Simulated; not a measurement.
# SrC2: response to strain

Aim: deform SrC2 (equal xx and yy strain of +1 %) and compute stress, forces and field gradients with LAPW, PAW and all-electron datasets made for the crystal.

Method: DFT PBEsol, scalar-relativistic.

## 1. Starting point

It takes space group I4/mmm (No. 139, tetragonal). The conventional cell has a = 4.114 Å, b = 4.114 Å, c = 6.766 Å, α = 90.00°, β = 90.00°, γ = 90.00°. Around Sr (site symmetry 4/mmm) lie 10 C at 2.79 to 2.97 Å. C (site symmetry 4mm) has 1 C at 1.19 Å in its first shell of neighbours.

Structure file:

```
Sr C
1.0
    -2.05715    2.05715    3.38300
     2.05715   -2.05715    3.38300
     2.05715    2.05715   -3.38300
Sr C
1 2
Direct
  0.00000 0.00000 0.00000
  0.41200 0.41200 0.00000
  0.58800 0.58800 0.00000
```

Atoms are numbered in the order of the input: Sr1, C2, C3.

## 2. After the deformation

Space group I4/mmm before, I4/mmm after.

## 3. LAPW, all electrons

input.yaml reads:

```yaml
crystal:
  lattice:
    - [-2.0777215, 2.0777215, 3.383]
    - [2.0777215, -2.0777215, 3.383]
    - [2.0777215, 2.0777215, -3.383]
  atoms:
    - { symbol: Sr, position: [0.0, 0.0, 0.0] }
    - { symbol: C, position: [0.412, 0.412, 0.0] }
    - { symbol: C, position: [0.588, 0.588, 0.0] }
kpoints:
  mp_grid: { grid: [14, 14, 14] }
  band_path:
    path:
      - [0.0, 0.0, 0.0]
      - [0.0, 0.0, 0.5]
      - [0.25, 0.25, 0.25]
      - [0.0, 0.5, 0.0]
      - [0.0, 0.0, 0.0]
      - [0.5, 0.5, -0.5]
      - [0.3442997803, 0.6557002197, -0.3442997803]
      - [-0.3442997803, 0.3442997803, 0.3442997803]
      - [0.0, 0.0, 0.0]
    npoints: 5
scf:
  occupations: { method: fermi_dirac, width: 0.03 }
hamiltonian:
  xc: pbesol
  pseudopotentials: { kind: all_electron, lapw: { basis_error: 0.0005 } }
output:
  forces: true
  stress: true
  eigenvalues: true
```

Started as:

```
dft run input.yaml --threads 1 --pin off --max-ram 4096MiB --backend cpu --events-out ev --progress --plain --runs-dir out
```

The log of the run, cut to the lines that bear on the results:

```text
LAPW: plane waves up to 14.699 Å⁻¹, error target 5.0e-4 eV per atom; small_component_spin mean_spin; C in spheres of 0.595 Å, 6 of its electrons in bands, Dirac shells []; Sr in spheres of 0.830 Å, 28 of its electrons in bands, Dirac shells []
[...]
Pseudopotentials: kind: all_electron
Pseudopotential: Sr, LAPW, valence charge 28, Koelling and Harmon's equation, gaussian nucleus
Pseudopotential: C, LAPW, valence charge 6, Koelling and Harmon's equation, gaussian nucleus
Functional definition: PBEsol
[...]
Crystal: 3 atoms, lattice volume = 58.417 Å³
Basis set: ecut = 823.2232521313737 eV, 3167 PW (Γ), FFT grids on a1+a3, a2+a3, a3, exchange–correlation at level 2
Bands: 24, of which v1, the nominal top of the filled ones, is band 20 counted from 1 (19 counted from 0)
Symmetry: 16 space group operations
Space group: I4/mmm (ITA 139), of the structure as read, at distance tolerance 3.9e-5 Å
k-points: 244 of 2744
[...]
SCF iter   1: F=—  HF=-88535.710760 eV  |F-HF|=—  |Δ(HF+E_count)|=         —  Δρ=1.15e-1  dr2=1.05e1  ethr=2.59e-2  ⟨swp⟩=2.1  Hψ=37667  notcnv=0
[...]
the basis was enlarged: its passes take 136.3 KiB over the memory plan, 1 of 1 planned eigensolver slots
[...]
SCF iter   8: F=-88531.825714 eV  HF=-88531.825714 eV  |F-HF|=1.24e-9  |Δ(HF+E_count)|=   4.79e-8  Δρ=2.05e-6  dr2=4.70e-9  ethr=1.20e-9  ⟨swp⟩=3.0  Hψ=16107  notcnv=0
[...]
the search or the solves at the SCF's close seem to have found levels that the self-consistency loop had missed (the run counts 1). By its estimate they hold under 1e-12 electrons; where the run keeps them, the occupations were computed again with them
NSCF: frozen V_eff on 41 k-points
SCF converged after 8 iterations
Free energy (F): -88531.825714 eV
[...]
E sigma→0 (E₀):  -88531.825714 eV
Fermi energy:    6.257262 eV
[...]
--- Forces (eV/Å), atoms counted from 1 ---
  atom   1  Sr    -0.00000000     0.00000000     0.00000000
  atom   2  C     -0.00000000     0.00000000    -6.63759873
  atom   3  C      0.00000000    -0.00000000     6.63759873
[...]
--- Stress (GPa, compression-positive) ---
       -3.102195      -0.000000       0.000000
       -0.000000      -3.102195       0.000000
        0.000000       0.000000      18.765194
  P = ⅓ Tr σ = 4.1869 GPa (41.869 kbar)
--- Band table (eV; the first three rows and the last of 244) ---
  k-point 0: bands = ["-320.0884", "-255.7215", "-255.6535", "-242.6952", "-242.6952", "-242.6771", "-114.8994", "-114.8964", "-114.8863", "-114.8863", "-114.8773", "-27.8900", "-9.8941", "-9.8941", "-9.7752", "-7.2956", "3.1700", "3.3102", "4.2105", "4.2105", "9.0550", "9.0550", [...]
[...]
```

It took 7.5 min on 1 thread of Arm Neoverse V1, shared host; peak memory 3.3 GiB.

Result: pressure 4.19 GPa; gap 1.88 eV, indirect from Γ–M to X; largest force 6.638 eV/Å.

## 4. PAW on the default files

input.yaml reads:

```yaml
crystal:
  lattice:
    - [-2.0777215, 2.0777215, 3.383]
    - [2.0777215, -2.0777215, 3.383]
    - [2.0777215, 2.0777215, -3.383]
  atoms:
    - { symbol: Sr, position: [0.0, 0.0, 0.0] }
    - { symbol: C, position: [0.412, 0.412, 0.0] }
    - { symbol: C, position: [0.588, 0.588, 0.0] }
kpoints:
  mp_grid: { grid: [14, 14, 14] }
scf:
  occupations: { method: fermi_dirac, width: 0.03 }
hamiltonian:
  xc: pbesol
  pseudopotentials: { kind: paw }
output:
  forces: true
  stress: true
  eigenvalues: true
  efg: { contact_densities: true }
```

Started as:

```
dft run input.yaml --threads 1 --pin off --max-ram 4096MiB --backend cpu --events-out ev --progress --plain --runs-dir out
```

The log of the run, cut to the lines that bear on the results:

```text
Sr: output.efg is read without spin–orbit coupling, which moves field gradients at and beside such atoms by some per cent and up to a factor of two; PAW files take it under magnetization.noncollinear and magnetization.spin_orbit
[...]
Pseudopotentials: kind: paw
Pseudopotential: Sr, paw, valence charge 10, recommended cutoff 420 eV (normal)
Pseudopotential: C, paw, valence charge 4, recommended cutoff 420 eV (normal)
Functional definition: PBEsol
[...]
Crystal: 3 atoms, lattice volume = 58.417 Å³
Basis set: ecut = 420 eV, 1159 PW (Γ), exchange–correlation on 60×60×60 points (8 copies of the dense FFT grid, shifted against one another)
Bands: 13, of which v1, the nominal top of the filled ones, is band 9 counted from 1 (8 counted from 0)
Symmetry: 16 space group operations
Space group: I4/mmm (ITA 139), of the structure as read, at distance tolerance 3.9e-5 Å
k-points: 244 of 2744
[...]
--- Stress (GPa, compression-positive) ---
       -3.107597      -0.000000       0.000000
       -0.000000      -3.107597      -0.000000
        0.000000      -0.000000      18.851901
  P = ⅓ Tr σ = 4.2122 GPa (42.122 kbar)
--- PAW observables at the nuclei: V_zz in 10²¹ V/m², potentials from the cell's mean, atoms counted from 1 ---
  atom   1  Sr V_zz =    -7.500592   η = 0.0000   by run symmetry: allowed
            electrostatic potential = -5506.353561 V   contact ρ = 400381.104290 e/Å³
  atom   2  C  V_zz =    -7.096244   η = 0.0000   by run symmetry: allowed
            electrostatic potential = -414.830962 V   contact ρ = 863.716485 e/Å³
  atom   3  C  V_zz =    -7.096244   η = 0.0000   by run symmetry: allowed
            electrostatic potential = -414.830962 V   contact ρ = 863.716485 e/Å³
--- Band table (eV; the first three rows and the last of 244) ---
  k-point 0: bands = ["-28.7971", "-10.8010", "-10.8010", "-10.6819", "-8.1999", "2.2651", "2.4045", "3.3032", "3.3032", "8.1486", "8.1486", "8.9906", "9.6149"]
[...]
```

Run time: 11 s. Hardware: 1 thread of Arm Neoverse V1, shared host; peak memory 0.45 GiB.

In short: pressure 4.21 GPa; gap on the k mesh 1.88 eV; largest force 6.663 eV/Å; Vzz Sr1 -7.50 (η = 0.00), C2 -7.10 (η = 0.00) (10²¹ V/m²).

## 5. All-electron PAW on datasets made for the crystal

input.yaml, as its differences from that of step 4:

```diff
@@ -15,3 +15,3 @@
   xc: pbesol
-  pseudopotentials: { kind: paw }
+  pseudopotentials: { kind: all_electron, datasets: crystal }
 output:
```

Started as:

```
dft run input.yaml --threads 1 --pin off --max-ram 4096MiB --backend cpu --events-out ev --progress --plain --runs-dir out
```

The log of the run, cut to the lines that bear on the results:

```text
[...]
band count auto-derived: 14 (N_el = 18.0; filled up to band 9; 13 by the electrons, moments and atoms)
Sr: output.efg is read without spin–orbit coupling, which moves field gradients at and beside such atoms by some per cent and up to a factor of two; PAW files take it under magnetization.noncollinear and magnetization.spin_orbit
[...]
Pseudopotentials: kind: all_electron
Pseudopotential: Sr, paw, valence charge 10, recommended cutoff 820 eV (normal), Koelling and Harmon's equation, gaussian nucleus
Pseudopotential: C, paw, valence charge 4, recommended cutoff 820 eV (normal), Koelling and Harmon's equation, gaussian nucleus
Functional definition: PBEsol
[...]
Crystal: 3 atoms, lattice volume = 58.417 Å³
Basis set: ecut = 820 eV, 3119 PW (Γ), exchange–correlation on 90×90×90 points (8 copies of the dense FFT grid, shifted against one another)
[...]
  atom   3  C     -0.00000000     0.00000000     6.63855734
[...]
--- Stress (GPa, compression-positive) ---
       -3.104056      -0.000000       0.000000
       -0.000000      -3.104056      -0.000000
        0.000000      -0.000000      18.767428
  P = ⅓ Tr σ = 4.1864 GPa (41.864 kbar)
--- PAW observables at the nuclei: V_zz in 10²¹ V/m², potentials from the cell's mean, atoms counted from 1 ---
  atom   1  Sr V_zz =    -7.370525   η = 0.0000   by run symmetry: allowed
            electrostatic potential = -5504.465585 V   contact ρ = 400447.387644 e/Å³
  atom   2  C  V_zz =    -7.281852   η = 0.0000   by run symmetry: allowed
            electrostatic potential = -413.961783 V   contact ρ = 863.850637 e/Å³
  atom   3  C  V_zz =    -7.281852   η = 0.0000   by run symmetry: allowed
            electrostatic potential = -413.961783 V   contact ρ = 863.850637 e/Å³
--- Band table (eV; the first three rows and the last of 244) ---
  k-point 0: bands = ["-27.8900", "-9.8941", "-9.8941", "-9.7752", "-7.2956", "3.1701", "3.3102", "4.2105", "4.2105", "9.0550", "9.0550", "9.8970"]
[...]
```

It took 97 s on 1 thread of Arm Neoverse V1, shared host; peak memory 2 GiB.

In short: pressure 4.19 GPa; gap on the k mesh 1.88 eV; largest force 6.639 eV/Å; Vzz Sr1 -7.37 (η = 0.00), C2 -7.28 (η = 0.00) (10²¹ V/m²).

## 6. Side by side

Stress (GPa, compression positive):

| method | xx | yy | zz | yz | xz | xy |
| --- | --- | --- | --- | --- | --- | --- |
| LAPW | -3.10 | -3.10 | 18.77 | 0.00 | 0.00 | 0.00 |
| PAW | -3.11 | -3.11 | 18.85 | 0.00 | 0.00 | 0.00 |
| crystal datasets | -3.10 | -3.10 | 18.77 | 0.00 | 0.00 | 0.00 |

Forces (eV/Å):

| atom | LAPW x | LAPW y | LAPW z | PAW x | PAW y | PAW z | crystal datasets x | crystal datasets y | crystal datasets z |
| --- | --- | --- | --- | --- | --- | --- | --- | --- | --- |
| Sr1 | 0.000 | 0.000 | 0.000 | 0.000 | 0.000 | 0.000 | 0.000 | 0.000 | 0.000 |
| C2 | 0.000 | 0.000 | -6.638 | 0.000 | 0.000 | -6.663 | 0.000 | 0.000 | -6.639 |
| C3 | 0.000 | 0.000 | 6.638 | 0.000 | 0.000 | 6.663 | 0.000 | 0.000 | 6.639 |

| method | pressure (GPa) | gap on the k mesh (eV) | largest force (eV/Å) | Vzz Sr1 (10²¹ V/m²) | Vzz C2 (10²¹ V/m²) | SCF cycles, by the record's count |
| --- | --- | --- | --- | --- | --- | --- |
| LAPW | 4.19 | 1.88 | 6.638 | – | – | 8 |
| PAW | 4.21 | 1.88 | 6.663 | -7.50 | -7.10 | 6 |
| crystal datasets | 4.19 | 1.88 | 6.639 | -7.37 | -7.28 | 8 |

## 7. What came out

| quantity | value |
| --- | --- |
| pressure | LAPW 4.19, PAW 4.21, crystal datasets 4.19 GPa |
| largest shear or deviatoric stress (LAPW) | 14.58 GPa |

The largest part of the stress beyond the pressure is 14.58 GPa in size, in the zz component; the atoms are carried along and not relaxed. No run of the undeformed cell stands beside it, so pressure and stress hold what the given cell had before the change, as far as its symmetry allows. PAW: stress within 0.09 GPa of LAPW, forces within 26 meV/Å. Crystal datasets: stress within 0.01 GPa of LAPW, forces within 1 meV/Å.
